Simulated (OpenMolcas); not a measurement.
# Th³⁺ among point charges: CASSCF levels and susceptibility

Aim: the splitting of the states of Th³⁺ in the field of 3 point charges, its lowest levels with spin-orbit coupling and its magnetic susceptibility.

The numbers are computed with OpenMolcas 26.06 (state-averaged CASSCF, spin-orbit coupling by RASSI with atomic mean-field integrals), except any that are marked as measured or tabulated.

1 further run of the same task is left out (it didn't finish).

## (1) Starting point

```
Species                           : Th³⁺ (thorium, Z = 90, 87 electrons)
Basis                             : ANO-RCC-VTZP [9s8p6d4f2g1h], 120 functions
Scalar Hamiltonian                : DKH2, point nucleus
Inactive shells                   : 1s 2s 2p 3s 3p 3d 4s 4p 4d 4f 5s 5p 5d 6s 6p
Active space                      : 1 electron in 7 orbitals (5f)
Some configurations of this space : 5f
Orbitals                          : optimised for the highest spin of each parity, averaged over all roots
```

The outer shells:

5f
```
5f [↑ ][  ][  ][  ][  ][  ][  ]
```

The ion sits among 3 point charges of -2 e arranged as a planar triangle (D3h), 3.05 Å from the ion. The active orbitals were held to one l.

Each step is its own input file, run in one work folder so that later steps find the files of earlier ones. Labels, J, g values, rates, χT and fits are worked out afterwards by a script from the matrices that RASSI stores.

## (2) One- and two-electron integrals

a.inp

```
&GATEWAY
Coord
1

Th 0.0 0.0 0.0
Basis=ANO-RCC-VTZP
Group=NoSym
NoMove
AngMom=0.0 0.0 0.0
AMFI
XField
3 Angstrom 0
3.050000 0.000000 0.000000 -2.000000
-1.525000 2.641377 0.000000 -2.000000
-1.525000 -2.641377 0.000000 -2.000000
&SEWARD
```

Started as:

```bash
OMP_NUM_THREADS=1 MOLCAS_MEM=2252 MOLCAS_PROJECT=a pymolcas a.inp > a.log
```

The program printed:

```text
Basis set label: TH.ANO-RCC...9S8P6D4F2G1H.

      Electronic valence basis set:
      ------------------
      Associated Effective Charge  90.000000 au
      Associated Actual Charge     90.000000 au
      Nuclear Model: Point charge

      Shell  nPrim  nBasis  Cartesian Spherical Contaminant
         s      27       9        X
         p      24       8        X
         d      18       6                 X
         f      14       4                 X
         g       6       2                 X
         h       3       1                 X
                  Relativistic Douglas-Kroll-Hess integrals:
                    - DKH order of Hamiltonian: 2
                    - DKH order of Properties : 0
                  Atomic mean-field integrals
```

## (3) CASSCF: doublets, 7 roots

a.inp

```
&RASSCF
FileOrb=start.orb
Symmetry=1
Spin=2
nActEl=1 0 0
Inactive=43
Ras2=7
CIRoot=7 7 1
SDav=7
CIMx=300
Iter=120 100
PrWF=0.3
OrbListing=Nothing
MaxOrb=0
SupSym
1
28 24 25 26 27 28 29 30 44 45 46 47 48 49 50 78 79 80 81 82 83 84 85 86
87 88 89 90 91
>>> COPY $Project.JobIph JOB001
```

start.orb holds the contracted functions of the basis, ordered by shell, or the orbitals of the step before.

The program printed:

```text
Wave function specifications:
      -----------------------------

      Number of closed shell electrons          86
      Number of electrons in active shells       1
      Max number of holes in RAS1 space          0
      Max nr of electrons in RAS3 space          0
      Number of inactive orbitals               43
      Number of active orbitals                  7
      Number of secondary orbitals              70
      Spin quantum number                      0.5
      State symmetry                             1
Orbital specifications:
      -----------------------

      Symmetry species                           1
                                                 a
      Frozen orbitals                            0
      Inactive orbitals                         43
      Active orbitals                            7
      RAS1 orbitals                              0
      RAS2 orbitals                              7
      RAS3 orbitals                              0
      Secondary orbitals                        70
      Deleted orbitals                           0
      Number of basis functions                120
      Number of CSFs                             7
      Number of root(s) required                 7
      Iter CI   SX   CI       RASSCF       Energy    max ROT     max BLB   max BLB  Level Ln srch  Step   QN
          iter iter root      energy       change     param      element    value   shift minimum  type update
 Nr of preliminary CI iterations:   1
      Total energies have been shifted. Add               -26000.00 au
        1   1    9    0  -422.25538168    0.00E+00  -2.58E-01*  42  55 1  7.30E-02*  0.00   0.00    SX    NO
        2   1    9    0  -422.34446430   -8.91E-02* -1.27E-02   43  59 1  4.88E-02*  0.00   0.00    SX    NO
        3   1    8    0  -422.34818407   -3.72E-03* -1.38E-02   37  70 1 -1.52E-02*  0.00   0.00    SX    NO
        4   1    8    0  -422.34863323   -4.49E-04* -5.09E-03   40  53 1 -6.70E-03*  0.00   0.00    SX    NO
        5   1    7    0  -422.34871836   -8.51E-05* -1.86E-03   37  70 1 -3.16E-03*  0.00   0.69    QN   YES
        6   1    6    0  -422.34874093   -2.26E-05*  8.00E-05   42  63 1 -1.89E-04*  0.00   1.02    QN   YES
        7   1    5    0  -422.34874101   -7.26E-08*  3.64E-05   42  63 1 -6.13E-05   0.00   1.33    QN   YES
        8   1    4    0  -422.34874101   -6.61E-09  -2.81E-06   42  63 1 -3.29E-06   0.00   1.03    QN   YES
      Convergence after  8 iterations
        9   1    4    0  -422.34874101   -1.09E-10  -2.81E-06   43  59 1 -8.61E-07   0.00   1.03    QN   YES
      Natural orbitals and occupation numbers for root  1
      sym 1:  -0.000000  -0.000000  -0.000000   1.000000   0.000000  -0.000000  -0.000000
      Natural orbitals and occupation numbers for root  2
      sym 1:   0.000000  -0.000000   0.000000   0.000000   1.000000  -0.000000  -0.000000
      Natural orbitals and occupation numbers for root  3
      sym 1:   0.000000  -0.000000   1.000000  -0.000000   0.000000  -0.000000  -0.000000
::    RASSCF root number  1 Total energy: -26422.36999768
::    RASSCF root number  2 Total energy: -26422.36190616
::    RASSCF root number  3 Total energy: -26422.36190616
::    RASSCF root number  4 Total energy: -26422.35541766
::    RASSCF root number  5 Total energy: -26422.35541765
::    RASSCF root number  6 Total energy: -26422.32564866
::    RASSCF root number  7 Total energy: -26422.31089311
```

## (4) State interaction with spin-orbit coupling

a.inp

```
&RASSI
NrOfJobIphs=1 7
1 2 3 4 5 6 7
IphNames
JOB001
EJob
SpinOrbit
DIPRint=1.0
SOCoupling=1000.0
Subsets=2
Property=9
'ANGMOM' 1 'ANGMOM' 2 'ANGMOM' 3 'MLTPL  1' 1 'MLTPL  1' 2 'MLTPL  1' 3
'AMFI' 1 'AMFI' 2 'AMFI' 3
SOProperty=3
'ANGMOM' 1 'ANGMOM' 2 'ANGMOM' 3
```

The program printed:

```text
SPIN-FREE ENERGIES:
  (Shifted by EMIN (a.u.) =     -26422.3699976765)

 SF State       Relative EMIN(au)   Rel lowest level(eV)    D:o, cm**(-1)      L_eff

     1             0.0000000000        0.0000000000              0.0000         3.0
     2             0.0080915116        0.2201812479           1775.8815         3.0
     3             0.0080915127        0.2201812768           1775.8818         3.0
     4             0.0145800214        0.3967425935           3199.9448         3.0
     5             0.0145800249        0.3967426881           3199.9456         3.0
     6             0.0443490130        1.2067981235           9733.4833         3.0
     7             0.0591045624        1.6083170757          12971.9520         3.0
     Dipole printing threshold changed to   1.00000000E+00

++ Dipole transition strengths (spin-free states):
   -----------------------------------------------
     for osc. strength at least  1.00000000E+00

  ( Max oscillator strength is only    1.7307994525281975E-035 )
--
Eigenvalues of complex Hamiltonian:
   -----------------------------------
  (Shifted by EMIN (a.u.) =     -26422.3699976765)

 SO State       Relative EMIN(au)   Rel lowest level(eV)    D:o, cm**(-1)     J-value

     1            -0.0035997660        0.0000000000              0.0000         2.6
     2            -0.0035997660        0.0000000000              0.0000         2.6
     3             0.0049149508        0.2316972489           1868.7643         2.2
     4             0.0049149508        0.2316972489           1868.7643         2.2
     5             0.0099651012        0.3691188416           2977.1442         3.4
     6             0.0099651012        0.3691188416           2977.1442         3.4
     7             0.0159814574        0.5328322340           4297.5818         3.1
     8             0.0159814574        0.5328322340           4297.5818         3.1
     9             0.0174135979        0.5718027614           4611.9003         2.3
    10             0.0174135979        0.5718027614           4611.9003         2.3
    11             0.0432392819        1.2745554250          10279.9828         1.6
    12             0.0432392819        1.2745554250          10279.9828         1.6
    13             0.0608820227        1.7546388590          14152.1168         1.5
    14             0.0608820227        1.7546388590          14152.1168         1.5
Weights of the five most important spin-orbit-free states for each spin-orbit state.

 SO State  Total energy (au)           Spin-free states, spin, and weights
 -------------------------------------------------------------------------------------------------------
    1        -0.003600       1 0.5  0.7346    2 0.5  0.1327    3 0.5  0.1327    5 0.5  0.0000    6 0.5  0.0000
    2        -0.003600       1 0.5  0.7346    2 0.5  0.1327    3 0.5  0.1327    5 0.5  0.0000    6 0.5  0.0000
    3         0.004915       2 0.5  0.2785    3 0.5  0.2785    4 0.5  0.2215    5 0.5  0.2215    1 0.5  0.0000
    4         0.004915       2 0.5  0.2785    3 0.5  0.2785    4 0.5  0.2215    5 0.5  0.2215    1 0.5  0.0000
    5         0.009965       2 0.5  0.3673    3 0.5  0.3673    1 0.5  0.2654    4 0.5  0.0000    5 0.5  0.0000
    6         0.009965       2 0.5  0.3673    3 0.5  0.3673    1 0.5  0.2654    4 0.5  0.0000    5 0.5  0.0000
    7         0.015981       4 0.5  0.2785    5 0.5  0.2785    3 0.5  0.2215    2 0.5  0.2215    6 0.5  0.0000
    8         0.015981       4 0.5  0.2785    5 0.5  0.2785    3 0.5  0.2215    2 0.5  0.2215    6 0.5  0.0000
    9         0.017414       5 0.5  0.4878    4 0.5  0.4878    6 0.5  0.0167    7 0.5  0.0077    2 0.5  0.0000
   10         0.017414       5 0.5  0.4878    4 0.5  0.4878    6 0.5  0.0167    7 0.5  0.0077    2 0.5  0.0000
   11         0.043239       6 0.5  0.8960    7 0.5  0.0817    5 0.5  0.0111    4 0.5  0.0111    2 0.5  0.0000
   12         0.043239       6 0.5  0.8960    7 0.5  0.0817    5 0.5  0.0111    4 0.5  0.0111    2 0.5  0.0000
```

These steps took 8 s in all on 1 thread of Arm Neoverse V2, shared host.

Spin-free states, with their symmetry labels:

```
state  degeneracy  E (cm-1)  free-ion L (%)
  2A2           1         0         F (100)
   2E           2      1776         F (100)
   2E           2      3200         F (100)
  2A2           1      9733         F (100)
  2A1           1     12972         F (100)
```

With spin-orbit coupling:

```csv
E (cm-1),Degeneracy,Label,2S+1,J,abs mJ (%),g
0.0,2,E1/2,2,2.61,1/2 (100),1.47 1.59 1.59
1869,2,E3/2,2,2.59,3/2 (100),0.00 0.00 3.11
2977,2,E1/2,2,3.41,1/2 (100),0.53 3.59 3.59
4298,2,E3/2,2,3.43,3/2 (100),0.00 0.00 2.89
4612,2,E1/2,2,3.26,5/2 (100),0.12 0.12 5.94
10280,2,E1/2,2,2.97,5/2 (78),1.42 1.97 1.97
14152,2,E1/2,2,3.34,7/2 (78),1.85 1.85 5.37
```

Labels of spin-orbit levels are those of the rotation subgroup (D3 for D3h). Principal g values are given for doublets only; a zero marks a field direction without first-order Zeeman splitting.

Powder χT (cm³ K/mol): 0.23 at 2 K, 0.23 at 5 K, 0.23 at 10 K, 0.24 at 20 K, 0.25 at 50 K, 0.27 at 100 K, 0.30 at 150 K, 0.32 at 200 K, 0.35 at 250 K, 0.37 at 300 K.

Orbitals of the lowest block (energies include the constant potential of the surroundings):

```
shell     space  energy (hartree)  mean occupation  ⟨r²⟩ (bohr²)
   1s  inactive        -4040.7850            2.000      0.000249
   2s  inactive         -756.4401            2.000       0.00409
   2p  inactive         -638.8866            6.000       0.00360
   3s  inactive         -192.4548            2.000        0.0266
   3p  inactive         -158.9697            6.000        0.0281
   3d  inactive         -126.4362           10.000        0.0237
   4s  inactive          -49.7955            2.000         0.124
   4p  inactive          -38.6006            6.000         0.142
   4d  inactive          -26.1590           10.000         0.157
   4f  inactive          -13.0328           14.000         0.160
   5s  inactive          -11.2148            2.000         0.552
   5p  inactive           -7.6781            6.000         0.690
   5d  inactive           -3.5015           10.000         0.986
   5f      RAS2                              1.000          6.26
   6s  inactive           -1.7431            2.000          2.75
   6p  inactive           -0.7763            6.000          3.87
```

## (5) Outcome

| quantity | value |
| --- | --- |
| method | CASSCF |
| spin-free ground state | 2A2, 1-fold in its orbital part |
| first state of the same spin within the active space | 2E at 1780 cm⁻¹ |
| lowest level | 2-fold E1/2, g = 1.47, 1.59, 1.59 |
| next level | 1868.8 cm⁻¹ |
| χT at 300 K | 0.37 cm³ K/mol |
| effective moment at 300 K | 1.73 μB |

**Reading.** The spin-free ground state (2A2) comes to 100 % from free-ion F terms and keeps the highest spin of the shell. This is an electrostatic model: the charges have no orbitals.
